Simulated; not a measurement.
# SnO2: a line through a two-coordinate scan, part 3 of 3

How does the energy of SnO2 (Pbcn, No. 60; 12 atoms in the cell) vary with volume per atom, at stretch along b over the lengths across it = 1.083?

DFT PBE, scalar-relativistic, plane waves, PAW. The steps go on from the part before.

### 8 The run at (12.33 Å³, 1.083)

input.yaml reads:

```yaml
crystal:
  lattice:
    - [4.6640246384, 0.0, 0.0]
    - [0.0, 6.1435186833, 0.0]
    - [0.0, 0.0, 5.165583963]
  atoms:
    - { symbol: Sn, position: [0.5, 0.6651654903, 0.75] }
    - { symbol: Sn, position: [0.0, 0.8348345097, 0.25] }
    - { symbol: Sn, position: [0.5, 0.3348345097, 0.25] }
    - { symbol: Sn, position: [0.0, 0.1651654903, 0.75] }
    - { symbol: O, position: [0.7301204269, 0.6070551965, 0.0781681516] }
    - { symbol: O, position: [0.2301204269, 0.8929448035, 0.9218318484] }
    - { symbol: O, position: [0.7698795731, 0.8929448035, 0.5781681516] }
    - { symbol: O, position: [0.2698795731, 0.6070551965, 0.4218318484] }
    - { symbol: O, position: [0.7301204269, 0.3929448035, 0.5781681516] }
    - { symbol: O, position: [0.2301204269, 0.1070551965, 0.4218318484] }
    - { symbol: O, position: [0.7698795731, 0.1070551965, 0.0781681516] }
    - { symbol: O, position: [0.2698795731, 0.3929448035, 0.9218318484] }
basis:
  ecutwfc: 520.0
kpoints:
  mp_grid: { grid: [6, 6, 6] }
hamiltonian:
  xc: pbe
  pseudopotentials: { kind: paw, paw: { folder: soft_1 } }
scf:
  occupations: { method: gaussian, width: 0.05 }
output:
  forces: true
  stress: true
  eigenvalues: true
```

Started as:

```console
$ dft run input.yaml --threads 4 --pin off --max-ram 8192MiB --backend cpu --events-out ev --progress --plain --runs-dir out
```

The program printed, cut to the lines that bear on the results:

```text
[...]
SCF converged after 8 iterations
Free energy (F): -28635.810475 eV
[...]
E sigma→0 (E₀):  -28635.810475 eV
Fermi energy:    9.318595 eV
[...]
--- Forces (eV/Å), atoms counted from 1 ---
  atom   1  Sn     0.00000000    -0.00254035    -0.00000000
  atom   2  Sn    -0.00000000     0.00254035     0.00000000
  atom   3  Sn    -0.00000000     0.00254035    -0.00000000
  atom   4  Sn     0.00000000    -0.00254035     0.00000000
  atom   5  O      0.27408582     0.11066501     0.20727758
  atom   6  O      0.27408582    -0.11066501    -0.20727758
  atom   7  O     -0.27408582    -0.11066501     0.20727758
  atom   8  O     -0.27408582     0.11066501    -0.20727758
[...]
--- Stress (GPa, compression-positive) ---
        3.751799       0.000000       0.000000
        0.000000      -6.999730       0.000000
        0.000000       0.000000       6.099180
  P = ⅓ Tr σ = 0.9504 GPa (9.504 kbar)
--- Band table (eV; the first three rows and the last of 64) ---
[...]
```

It took 8.4 s on 4 threads of Intel Xeon Platinum 8488C (Sapphire Rapids), shared host; peak memory 0.99 GiB.

Energy on the map's scale: 25 meV/atom.

### 9 Changed: lower_state_search off

Edit input.yaml of step 8 so:

```diff
@@ -27,5 +27,6 @@
   occupations: { method: gaussian, width: 0.05 }
+  lower_state_search: "off"
 output:
   forces: true
+  eigenvalues: true
   stress: true
-  eigenvalues: true
```

Started as:

```console
$ dft run input.yaml --threads 4 --pin off --max-ram 8192MiB --backend cpu --events-out ev --progress --plain --runs-dir out
```

The program printed, cut to the lines that bear on the results:

```text
Warning: RAYON_NUM_THREADS=4 ignored (pool sized by the plan → 4); use --threads N
[...]
[... 4 set-up lines as earlier in the session ...]
[...]
Crystal: 12 atoms, lattice volume = 148.012 Å³
[...]
  atom   5  O      0.27408582     0.11066501     0.20727758
  atom   6  O      0.27408582    -0.11066501    -0.20727758
  atom   7  O     -0.27408582    -0.11066501     0.20727758
  atom   8  O     -0.27408582     0.11066501    -0.20727758
[...]
--- Stress (GPa, compression-positive) ---
        3.751799       0.000000       0.000000
        0.000000      -6.999730       0.000000
        0.000000       0.000000       6.099180
  P = ⅓ Tr σ = 0.9504 GPa (9.504 kbar)
--- Band table (eV; the first three rows and the last of 64) ---
[...]
```

Run time: 11 s. Hardware: 4 threads of Intel Xeon Platinum 8488C (Sapphire Rapids), shared host; peak memory 0.99 GiB.

| run | ending | energy change | pressure (GPa) | gap (eV) | force (eV/Å) | cycles | time |
| --- | --- | --- | --- | --- | --- | --- | --- |
| step 8 | converged | 0 | 1.0 | 0.98 | 0.36 | 8 | 8.4 s |
| variant | converged | 0.0 meV/atom | 1.0 | 0.98 | 0.36 | 8 | 11 s |

The changed input (search for lower states) leaves the energy the same to the digits printed.

### 10 Point (12.83 Å³, 1.083)

Edit input.yaml of step 8 so:

```diff
@@ -2,5 +2,5 @@
   lattice:
-    - [4.6640246384, 0.0, 0.0]
-    - [0.0, 6.1435186833, 0.0]
-    - [0.0, 0.0, 5.165583963]
+    - [4.725434564, 0.0, 0.0]
+    - [0.0, 6.2244086988, 0.0]
+    - [0.0, 0.0, 5.2335977819]
   atoms:
```

Started as:

```console
$ dft run input.yaml --threads 4 --pin off --max-ram 8192MiB --backend cpu --events-out ev --progress --plain --runs-dir out
```

The program printed, cut to the lines that bear on the results:

```text
Warning: RAYON_NUM_THREADS=4 ignored (pool sized by the plan → 4); use --threads N
[...]
[... 4 set-up lines as earlier in the session ...]
[...]
Crystal: 12 atoms, lattice volume = 153.936 Å³
[...]
  atom   5  O      0.13653434     0.17249594     0.10733213
  atom   6  O      0.13653434    -0.17249594    -0.10733213
  atom   7  O     -0.13653434    -0.17249594     0.10733213
  atom   8  O     -0.13653434     0.17249594    -0.10733213
[...]
--- Stress (GPa, compression-positive) ---
       -2.550436      -0.000000       0.000000
       -0.000000     -12.641233       0.000000
        0.000000       0.000000      -1.749055
  P = ⅓ Tr σ = -5.6469 GPa (-56.469 kbar)
--- Band table (eV; the first three rows and the last of 64) ---
[...]
```

It took 9 s on 4 threads of Intel Xeon Platinum 8488C (Sapphire Rapids), shared host; peak memory 1 GiB.

On the map this point reads 33 meV/atom.

### 11 The run at (13.32 Å³, 1.083)

Edit input.yaml of step 10 so:

```diff
@@ -2,5 +2,5 @@
   lattice:
-    - [4.725434564, 0.0, 0.0]
-    - [0.0, 6.2244086988, 0.0]
-    - [0.0, 0.0, 5.2335977819]
+    - [4.7852104882, 0.0, 0.0]
+    - [0.0, 6.3031463848, 0.0]
+    - [0.0, 0.0, 5.2998018823]
   atoms:
```

Started as:

```console
$ dft run input.yaml --threads 4 --pin off --max-ram 8192MiB --backend cpu --events-out ev --progress --plain --runs-dir out
```

The program printed, cut to the lines that bear on the results:

```text
[...]
SCF converged after 8 iterations
Free energy (F): -28635.410734 eV
[...]
E sigma→0 (E₀):  -28635.410734 eV
Entropy (-TS):   -0.000001 eV (-0.000 meV/atom)
Fermi energy:    7.901422 eV
[...]
--- Forces (eV/Å), atoms counted from 1 ---
  atom   1  Sn    -0.00000000    -0.14806465     0.00000000
  atom   2  Sn    -0.00000000     0.14806465     0.00000000
  atom   3  Sn     0.00000000     0.14806465     0.00000000
[...]
  atom   5  O      0.02154294     0.22217657     0.02077687
  atom   6  O      0.02154294    -0.22217657    -0.02077687
  atom   7  O     -0.02154294    -0.22217657     0.02077687
  atom   8  O     -0.02154294     0.22217657    -0.02077687
[...]
--- Stress (GPa, compression-positive) ---
       -7.528397       0.000000       0.000000
        0.000000     -16.989413       0.000000
        0.000000       0.000000      -7.979705
  P = ⅓ Tr σ = -10.8325 GPa (-108.325 kbar)
--- Band table (eV; the first three rows and the last of 64) ---
[...]
```

Wall time 8.6 s (4 threads of Intel Xeon Platinum 8488C (Sapphire Rapids), shared host); peak memory 1.1 GiB.

Energy on the map's scale: 58 meV/atom.

### 12 Variant: dispersion d3bjatm, occupations.method cold, occupations.width 0.01, ecutwfc left out

Edit input.yaml of step 11 so:

```diff
@@ -18,4 +18,2 @@
     - { symbol: O, position: [0.2698795731, 0.3929448035, 0.9218318484] }
-basis:
-  ecutwfc: 520.0
 kpoints:
@@ -25,7 +23,8 @@
   pseudopotentials: { kind: paw, paw: { folder: soft_1 } }
+  dispersion: d3bjatm
 scf:
-  occupations: { method: gaussian, width: 0.05 }
+  occupations: { method: cold, width: 0.01 }
 output:
   forces: true
+  eigenvalues: true
   stress: true
-  eigenvalues: true
```

Started as:

```console
$ dft run input.yaml --threads 4 --pin off --max-ram 8192MiB --backend cpu --events-out ev --progress --plain --runs-dir out
```

The program printed, cut to the lines that bear on the results:

```text
Warning: RAYON_NUM_THREADS=4 ignored (pool sized by the plan → 4); use --threads N
[...]
[... 4 set-up lines as earlier in the session ...]
[...]
Crystal: 12 atoms, lattice volume = 159.852 Å³
[...]
  atom   5  O      0.02747756     0.22364745     0.02100658
  atom   6  O      0.02747756    -0.22364745    -0.02100658
  atom   7  O     -0.02747756    -0.22364745     0.02100658
  atom   8  O     -0.02747756     0.22364745    -0.02100658
[...]
--- Stress (GPa, compression-positive) ---
       -9.795131       0.000000       0.000000
        0.000000     -19.182341       0.000000
        0.000000       0.000000     -10.167438
  P = ⅓ Tr σ = -13.0483 GPa (-130.483 kbar)
--- Band table (eV; the first three rows and the last of 64) ---
[...]
```

Run time: 8.6 s. Hardware: 4 threads of Intel Xeon Platinum 8488C (Sapphire Rapids), shared host; peak memory 0.86 GiB.

| run | ending | energy change | pressure (GPa) | gap (eV) | force (eV/Å) | cycles | time |
| --- | --- | --- | --- | --- | --- | --- | --- |
| step 11 | converged | 0 | -10.8 | 0.27 | 0.22 | 8 | 8.6 s |
| variant | converged | -186.5 meV/atom (σ→0) (offset of the dispersion model) | -13.0 | 0.27 | 0.23 | 8 | 8.6 s |

Changing the dispersion term, smearing and cutoff moves the energy by -186.5 meV/atom (σ→0 values), and the pressure goes from -10.8 to -13.0 GPa. More than one kind of setting changed, and this run alone doesn't tell their shares apart.

### 13 Grid point (13.81 Å³, 1.083)

Edit input.yaml of step 11 so:

```diff
@@ -2,5 +2,5 @@
   lattice:
-    - [4.7852104882, 0.0, 0.0]
-    - [0.0, 6.3031463848, 0.0]
-    - [0.0, 0.0, 5.2998018823]
+    - [4.843529179, 0.0, 0.0]
+    - [0.0, 6.3799645823, 0.0]
+    - [0.0, 0.0, 5.3643920414]
   atoms:
```

Started as:

```console
$ dft run input.yaml --threads 4 --pin off --max-ram 8192MiB --backend cpu --events-out ev --progress --plain --runs-dir out
```

The program printed, cut to the lines that bear on the results:

```text
Warning: RAYON_NUM_THREADS=4 ignored (pool sized by the plan → 4); use --threads N
[...]
[... 4 set-up lines as earlier in the session ...]
[...]
Crystal: 12 atoms, lattice volume = 165.768 Å³
[...]
  atom   5  O     -0.07456501     0.26106241    -0.05100055
  atom   6  O     -0.07456501    -0.26106241     0.05100055
  atom   7  O      0.07456501    -0.26106241    -0.05100055
  atom   8  O      0.07456501     0.26106241     0.05100055
[...]
--- Stress (GPa, compression-positive) ---
      -11.412147       0.000000       0.000000
        0.000000     -20.249255      -0.000000
        0.000000      -0.000000     -12.827331
  P = ⅓ Tr σ = -14.8296 GPa (-148.296 kbar)
--- Band table (eV; the first three rows and the last of 64) ---
[...]
```

It took 9.3 s on 4 threads of Intel Xeon Platinum 8488C (Sapphire Rapids), shared host; peak memory 1.1 GiB.

That is 98 meV/atom from the zero.

### 14 Grid point (14.31 Å³, 1.083)

Edit input.yaml of step 13 so:

```diff
@@ -2,5 +2,5 @@
   lattice:
-    - [4.843529179, 0.0, 0.0]
-    - [0.0, 6.3799645823, 0.0]
-    - [0.0, 0.0, 5.3643920414]
+    - [4.9005904987, 0.0, 0.0]
+    - [0.0, 6.4551265532, 0.0]
+    - [0.0, 0.0, 5.4275896145]
   atoms:
```

Started as:

```console
$ dft run input.yaml --threads 4 --pin off --max-ram 8192MiB --backend cpu --events-out ev --progress --plain --runs-dir out
```

The program printed, cut to the lines that bear on the results:

```text
Warning: RAYON_NUM_THREADS=4 ignored (pool sized by the plan → 4); use --threads N
[...]
[... 4 set-up lines as earlier in the session ...]
[...]
Crystal: 12 atoms, lattice volume = 171.696 Å³
[...]
  atom   5  O     -0.15522134     0.29299373    -0.11561787
  atom   6  O     -0.15522134    -0.29299373     0.11561787
  atom   7  O      0.15522134    -0.29299373    -0.11561787
  atom   8  O      0.15522134     0.29299373     0.11561787
[...]
--- Stress (GPa, compression-positive) ---
      -14.486672      -0.000000       0.000000
       -0.000000     -22.766168       0.000000
        0.000000       0.000000     -16.718557
  P = ⅓ Tr σ = -17.9905 GPa (-179.905 kbar)
--- Band table (eV; the first three rows and the last of 64) ---
[...]
```

It took 8.9 s on 4 threads of Intel Xeon Platinum 8488C (Sapphire Rapids), shared host; peak memory 1.1 GiB.

That is 149 meV/atom from the zero.

### 15 The line in numbers

This closing draws on all 3 parts.

| volume per atom (Å³) | step | energy (meV/atom) | slope (meV/atom per Å³) | pressure (GPa) | band gap on the k-mesh (eV) | largest force on an atom (eV/Å) |
| --- | --- | --- | --- | --- | --- | --- |
| 10.36 | 3 | 292 | −311 | 50 | 3.01 | 1.42 |
| 10.85 | 4 | 165 | −207 | 33 | 2.43 | 1.07 |
| 11.35 | 6 | 84 | −124 | 20 | 1.89 | 0.78 |
| 11.84 | 7 | 40 | −58 | 9 | 1.41 | 0.55 |
| 12.33 | 8 | 25 | −6 | 1 | 0.98 | 0.36 |
| 12.83 | 10 | 33 | 35 | −6 | 0.60 | 0.24 |
| 13.32 | 11 | 58 | 68 | −11 | 0.27 | 0.22 |
| 13.81 | 13 | 98 | 93 | −15 | 0.00 | 0.28 |
| 14.31 | 14 | 149 | 112 | −18 | 0.00 | 0.35 |

Energies count from the relaxed crystal. Slopes come from the forces (and the stress, where the cell changes), not from differences of energies.

| run | outcome |
| --- | --- |
| step 5, run with mp_grid.grid [9, 9, 9], pseudopotentials.kind nc, pseudopotentials.accuracy standard, ecutwfc left out, folder left out (against step 4) | converged |
| step 9, run with lower_state_search off (against step 8) | 0.0 meV/atom |
| step 12, run with dispersion d3bjatm, occupations.method cold, occupations.width 0.01, ecutwfc left out (against step 11) | -186.5 meV/atom; the pressure goes from -10.8 to -13.0 GPa |

The lowest point of the line is at 12.33 Å³, 25 meV/atom from the zero. A fit to energies and slopes at the lowest point and its two neighbours puts the minimum at 12.399 Å³, with a curvature of about 91 meV/atom per (Å³)². V·d²E/dV² there is about 180 GPa, a bulk modulus under this line's constraint. The well is lopsided: two grid steps out, the energy rises by 59 meV/atom towards smaller values and 33 meV/atom towards larger ones. The highest point computed, at 10.36 Å³, lies 267 meV/atom above the lowest. The gap on the mesh reads zero on part of the line; semilocal functionals close small gaps early. This is one cut through a surface in two coordinates; the map's lowest point lies off it. The gap on the mesh closes on part of the grid.
